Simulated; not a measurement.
# MoS2: stress in a strained cell, part 2 of 2

MoS2 is deformed so: zz strain of +1 %. What stress and forces result, by LAPW, PAW and all-electron datasets made for the crystal?

DFT PBE; a database cell (COD). «Crystal datasets» are all-electron PAW datasets made for this crystal. Earlier steps stand in the parts before.

### 5 All-electron PAW on datasets made for the crystal

File input.yaml:

```yaml
crystal:
  lattice:
    - [3.1610016016, 0.0, 0.0]
    - [-1.5805008008, 2.7375076884, 0.0]
    - [0.0, 0.0, 12.41795]
  atoms:
    - { symbol: Mo, position: [0.3333333333, 0.6666666667, 0.25] }
    - { symbol: Mo, position: [0.6666666667, 0.3333333333, 0.75] }
    - { symbol: S, position: [0.3333333333, 0.6666666667, 0.6275] }
    - { symbol: S, position: [0.6666666667, 0.3333333333, 0.1275] }
    - { symbol: S, position: [0.3333333333, 0.6666666667, 0.8725] }
    - { symbol: S, position: [0.6666666667, 0.3333333333, 0.3725] }
kpoints:
  mp_grid: { grid: [10, 10, 3] }
scf:
  occupations: { method: fermi_dirac, width: 0.03 }
hamiltonian:
  xc: pbe
  pseudopotentials: { kind: all_electron, datasets: crystal }
output:
  forces: true
  stress: true
  eigenvalues: true
  efg: { contact_densities: true }
```

On the command line:

```
$ dft run input.yaml --threads 2 --pin off --max-ram 6144MiB --backend cpu --events-out ev --progress --plain --runs-dir out
```

Output:

```text
hamiltonian.pseudopotentials.datasets: crystal makes datasets for this crystal and solves the spheres of its atoms anew in each pass: cutoff 300.0 eV, the density's 1200.0 eV; for an error of 0.50 meV an atom under PBE, 3.0 meV for the cell; an energy difference from a run of another recipe may be off by several times the error for the cell, under r2SCAN by more, where some 0.1 meV an atom stays at smaller errors; S in spheres of 1.069 Å, 6 of its electrons in bands; Mo in spheres of 1.302 Å, 14 of its electrons in bands
band count auto-derived: 37 (N_el = 52.0; filled up to band 26; 32 by the electrons, moments and atoms)
Mo: output.efg is read without spin–orbit coupling, which moves field gradients at and beside such atoms by some per cent and up to a factor of two; PAW files take it under magnetization.noncollinear and magnetization.spin_orbit
Engine: dft
Pseudopotentials: kind: all_electron
Pseudopotential: Mo, paw, valence charge 14, recommended cutoff 300 eV (normal), Koelling and Harmon's equation, gaussian nucleus
Pseudopotential: S, paw, valence charge 6, recommended cutoff 300 eV (normal), Koelling and Harmon's equation, gaussian nucleus
Functional definition: PBE
  parameter kappa = 0.804
  parameter beta = 0.06672455060314922
  exchange = pbe_x(kappa = kappa, mu = beta*pi^2/3)
  correlation = pbe_c(beta = beta)
Crystal: 6 atoms, lattice volume = 107.456 Å³
Basis set: ecut = 300 eV, 1289 PW (Γ), exchange–correlation on 36×36×144 points (8 copies of the dense FFT grid, shifted against one another)
Bands: 37, of which v1, the nominal top of the filled ones, is band 26 counted from 1 (25 counted from 0)
Symmetry: 24 space group operations
Space group: P63/mmc (ITA 194), of the structure as read, at distance tolerance 4.8e-5 Å
k-points: 28 of 300
Non-local potential: Mo, projectors of the file, l = 0: 2, l = 1: 2, l = 2: 2
Non-local potential: S, projectors of the file, l = 0: 1, l = 1: 1, l = 2: 2
PAW form: soft (Blöchl's): semilocal exchange-correlation on the pseudo side does not see the compensation charge
PAW one-centre angular grid: Mo, 590 points (default); XC on its mesh's 1865 points in the sphere
PAW one-centre angular grid: S, 110 points (default); XC on its mesh's 1905 points in the sphere
Initial density: superposition of atomic densities (neutral atoms: chi_scale 0, normalization atom)
Initial wavefunctions: pseudopotential atomic-orbital guess
Functional: x = pbe(κ = 0.804, μ = 0.2195149727645171), c = pbe(β = 0.06672455060314922)
iter 1 solved again at ethr=2.69e-2 eV; its pass at ethr=1.00e-1 eV (dr2=1.40e1 eV) is discarded
SCF iter   1: F=—  HF=-263814.492719 eV  |F-HF|=—  |Δ(HF+E_count)|=         —  Δρ=9.42e-2  dr2=1.42e1  ethr=2.69e-2  ⟨swp⟩=2.2  Hψ=5410  notcnv=0
preconditioner: auto → Resta (q_TF=auto, 2.417 Å⁻¹)  ε∞=5.4  [insulator: Δε(μ)=0.931 eV  Ē_g=10.248 eV  σ=0.030 eV  W_gap=1.00  n_scr=26 (ndim 8)  ℏωp=21.5 eV  f_vac=0.005  D(μ)=0.00/eV (n_scr^D=0)  ε∞_Penn≈5.4]
iter 2 solved again at ethr=2.64e-3 eV; its pass at ethr=2.69e-2 eV (dr2=1.37e0 eV) is discarded
SCF iter   2: F=—  HF=-263811.800429 eV  |F-HF|=—  |Δ(HF+E_count)|=    2.69e0  Δρ=2.66e-2  dr2=1.39e0  ethr=2.64e-3  ⟨swp⟩=2.7  Hψ=4479  notcnv=0  defer=6
SCF iter   3: F=—  HF=-263811.603631 eV  |F-HF|=—  |Δ(HF+E_count)|=   1.97e-1  Δρ=1.48e-2  dr2=2.74e-1  ethr=2.64e-3  ⟨swp⟩=3.2  Hψ=2147  notcnv=0  defer=7
SCF iter   4: F=—  HF=-263811.570319 eV  |F-HF|=—  |Δ(HF+E_count)|=   3.33e-2  Δρ=4.45e-3  dr2=3.08e-2  ethr=5.27e-4  ⟨swp⟩=3.9  Hψ=3156  notcnv=0  defer=10
SCF iter   5: F=—  HF=-263811.572390 eV  |F-HF|=—  |Δ(HF+E_count)|=   2.07e-3  Δρ=1.56e-3  dr2=3.61e-3  ethr=5.93e-5  ⟨swp⟩=3.9  Hψ=2596  notcnv=0  defer=16
SCF iter   6: F=—  HF=-263811.572568 eV  |F-HF|=—  |Δ(HF+E_count)|=   1.78e-4  Δρ=3.53e-4  dr2=2.01e-4  ethr=6.94e-6  ⟨swp⟩=3.2  Hψ=1990  notcnv=0  defer=11
SCF iter   7: F=—  HF=-263811.572797 eV  |F-HF|=—  |Δ(HF+E_count)|=   2.29e-4  Δρ=1.10e-4  dr2=1.69e-5  ethr=3.87e-7  ⟨swp⟩=3.4  Hψ=2626  notcnv=0  defer=8
SCF iter   8: F=—  HF=-263811.572819 eV  |F-HF|=—  |Δ(HF+E_count)|=   2.18e-5  Δρ=3.67e-5  dr2=2.10e-6  ethr=3.25e-8  ⟨swp⟩=3.3  Hψ=2084  notcnv=0  defer=7
SCF iter   9: F=-263811.572825 eV  HF=-263811.572825 eV  |F-HF|=2.17e-7  |Δ(HF+E_count)|=   6.09e-6  Δρ=7.83e-6  dr2=7.59e-8  ethr=4.04e-9  ⟨swp⟩=3.2  Hψ=2182  notcnv=0  defer=4
SCF 1 converged in 9 iterations: F = -263811.572815 eV  dr2 = 7.59e-8
  Residual-converged pass: ⟨swp⟩=4.0  Hψ=2676  notcnv=0  max |occ|·‖R‖ = 6.6e-6 eV (tolerance 6.7e-6 eV)  dr2=7.93e-8  dr2_onsite=2.69e-8  max |Δocc| = 2.3e-12
SCF converged after 9 iterations
Free energy (F): -263811.572815 eV
Harris-Foulkes:  -263811.572814 eV  (|F-HF|=2.17e-7)
Internal energy: -263811.572815 eV  (E = F + TS)
E sigma→0 (E₀):  -263811.572815 eV
Past the cutoff: the bands carry plane waves up to 1.75 times it, of which those up to 1.5 times it add -0.000178 eV an atom, each by itself; the spheres take 0.000098 eV an atom off the energy for waves past 1.75 times it
By the cutoff:   a pressure is off by up to 0.005 GPa (1.2 times the spheres' own share and the shells' term, over an atom's volume, and 0.004 GPa: a bound that held against runs at twice the plane waves)
Past the cutoffs: a stress includes 0.0008 GPa for waves and charges beyond them, in addition to the slope of what the spheres take
In the spheres:  the bands' charges fall short by 1.8e-7 e at most (sound up to 1e-3)
Fermi energy:    12.690858 eV
--- Per-component energies (eV) ---
  The terms above E_closure are by the made datasets' own strengths, without shells solved beside the bands.
--- Forces (eV/Å), atoms counted from 1 ---
  atom   1  Mo     0.00000000     0.00000000     0.00000000
  atom   2  Mo     0.00000000    -0.00000000     0.00000000
  atom   3  S     -0.00000000     0.00000000    -0.90166554
  atom   4  S     -0.00000000    -0.00000000    -0.90166554
  atom   5  S      0.00000000     0.00000000     0.90166554
  atom   6  S     -0.00000000    -0.00000000     0.90166554
  max |Σ_I F_I| component: 9.25e-18 eV/Å
--- Stress (GPa, compression-positive) ---
        5.520183       0.000000       0.000000
        0.000000       5.520183       0.000000
        0.000000       0.000000      10.229895
  P = ⅓ Tr σ = 7.0901 GPa (70.901 kbar)
--- PAW observables at the nuclei: V_zz in 10²¹ V/m², potentials from the cell's mean, atoms counted from 1 ---
  atom   1  Mo V_zz =    -8.672943   η = 0.0000   by run symmetry: allowed
            electrostatic potential = -6351.266247 V   contact ρ = 595310.322476 e/Å³
  atom   2  Mo V_zz =    -8.672943   η = 0.0000   by run symmetry: allowed
            electrostatic potential = -6351.266247 V   contact ρ = 595310.322476 e/Å³
  atom   3  S  V_zz =    -6.064883   η = 0.0000   by run symmetry: allowed
            electrostatic potential = -1636.537377 V   contact ρ = 19789.027785 e/Å³
  atom   4  S  V_zz =    -6.064883   η = 0.0000   by run symmetry: allowed
            electrostatic potential = -1636.537377 V   contact ρ = 19789.027785 e/Å³
  atom   5  S  V_zz =    -6.064883   η = 0.0000   by run symmetry: allowed
            electrostatic potential = -1636.537377 V   contact ρ = 19789.027785 e/Å³
  atom   6  S  V_zz =    -6.064883   η = 0.0000   by run symmetry: allowed
            electrostatic potential = -1636.537377 V   contact ρ = 19789.027785 e/Å³
--- Band table (eV; the first three rows and the last of 28) ---
  k-point 0: bands = ["-49.3388", "-49.3388", "-23.5035", "-23.5034", "-23.2821", "-23.2821", "-23.2821", "-23.2821", "-2.9306", "-2.7336", "-1.5391", "-1.1926", "5.2260", "6.0881", "8.6223", "8.6223", "8.6312", "8.6312", "8.8625", "9.7976", "9.7976", "9.8306", "9.8306", "10.9100", "11.1500", "12.2422", "14.3022", "14.3022", "14.3186", "14.3186", "14.6004", "14.6004", "14.7348"]
  k-point 1: bands = ["-49.3388", "-49.3388", "-23.5035", "-23.5034", "-23.2821", "-23.2821", "-23.2821", "-23.2821", "-2.8883", "-2.7911", "-1.4457", "-1.2739", "5.4059", "5.8257", "8.6245", "8.6245", "8.6290", "8.6290", "9.2733", "9.8058", "9.8058", "9.8223", "9.8223", "10.1331", "11.7250", "12.1183", "14.3041", "14.3041", "14.3118", "14.3118", "14.6364", "14.6364", "14.7031"]
  k-point 2: bands = ["-49.3348", "-49.3348", "-23.4954", "-23.4954", "-23.3225", "-23.3225", "-23.2912", "-23.2912", "-2.7767", "-2.5813", "-1.4751", "-1.1444", "5.3939", "6.2488", "8.3062", "8.3238", "8.4722", "8.7809", "8.7954", "9.2861", "9.5609", "9.5987", "10.0430", "11.0975", "11.1416", "11.9486", "14.1396", "14.2111", "14.2660", "14.4115", "14.4638", "14.5548", "14.5694"]
  k-point 27: bands = ["-49.2922", "-49.2922", "-23.6101", "-23.6101", "-23.5166", "-23.5166", "-23.4094", "-23.4094", "-0.6748", "-0.6567", "-0.5451", "-0.5268", "5.8829", "5.9405", "6.4442", "6.5143", "7.4827", "7.5325", "7.7654", "7.8570", "8.4587", "8.6189", "9.4167", "9.5693", "11.2532", "11.3138", "13.2453", "13.2681", "14.4702", "14.8287", "15.0600", "15.0951", "16.3964"]
```

Run time: 11 s. Hardware: 2 threads of Arm Neoverse V1, shared host; peak memory 0.7 GiB.

Read from it: pressure 7.09 GPa; gap on the k mesh 0.99 eV; largest force 0.902 eV/Å; Vzz Mo1 -8.67 (η = 0.00), S3 -6.06 (η = 0.00) (10²¹ V/m²).

### 6 Side by side

Stress (GPa, compression positive):

| method | xx | yy | zz | yz | xz | xy |
| --- | --- | --- | --- | --- | --- | --- |
| LAPW | 5.52 | 5.52 | 10.23 | 0.00 | 0.00 | 0.00 |
| PAW | 5.50 | 5.50 | 10.21 | 0.00 | 0.00 | 0.00 |
| crystal datasets | 5.52 | 5.52 | 10.23 | 0.00 | 0.00 | 0.00 |

Forces (eV/Å):

| atom | LAPW x | LAPW y | LAPW z | PAW x | PAW y | PAW z | crystal datasets x | crystal datasets y | crystal datasets z |
| --- | --- | --- | --- | --- | --- | --- | --- | --- | --- |
| Mo1 | 0.000 | 0.000 | 0.000 | 0.000 | 0.000 | 0.000 | 0.000 | 0.000 | 0.000 |
| Mo2 | 0.000 | 0.000 | 0.000 | 0.000 | 0.000 | 0.000 | 0.000 | 0.000 | 0.000 |
| S3 | 0.000 | 0.000 | -0.902 | 0.000 | 0.000 | -0.901 | 0.000 | 0.000 | -0.902 |
| S4 | 0.000 | 0.000 | -0.902 | 0.000 | 0.000 | -0.901 | 0.000 | 0.000 | -0.902 |
| S5 | 0.000 | 0.000 | 0.902 | 0.000 | 0.000 | 0.901 | 0.000 | 0.000 | 0.902 |
| S6 | 0.000 | 0.000 | 0.902 | 0.000 | 0.000 | 0.901 | 0.000 | 0.000 | 0.902 |

| method | pressure (GPa) | gap on the k mesh (eV) | largest force (eV/Å) | Vzz Mo1 (10²¹ V/m²) | Vzz S3 (10²¹ V/m²) | SCF cycles, all passes |
| --- | --- | --- | --- | --- | --- | --- |
| LAPW | 7.09 | 0.99 | 0.902 | – | – | 10 |
| PAW | 7.07 | 0.99 | 0.901 | -8.66 | -6.06 | 6 |
| crystal datasets | 7.09 | 0.99 | 0.902 | -8.67 | -6.06 | 9 |

### 7 Summary of results

This closing draws on all 2 parts.

| quantity | value |
| --- | --- |
| pressure | LAPW 7.09, PAW 7.07, crystal datasets 7.09 GPa |
| largest shear or deviatoric stress (LAPW) | 3.14 GPa |

The largest part of the stress beyond the pressure is 3.14 GPa in size, in the zz component; the atoms are carried along and not relaxed. No run of the undeformed cell stands beside it, so the pressure holds what the given cell had before the change. PAW: stress within 0.02 GPa of LAPW, forces within 1 meV/Å. Crystal datasets: stress within 0.01 GPa of LAPW, forces within 1 meV/Å.
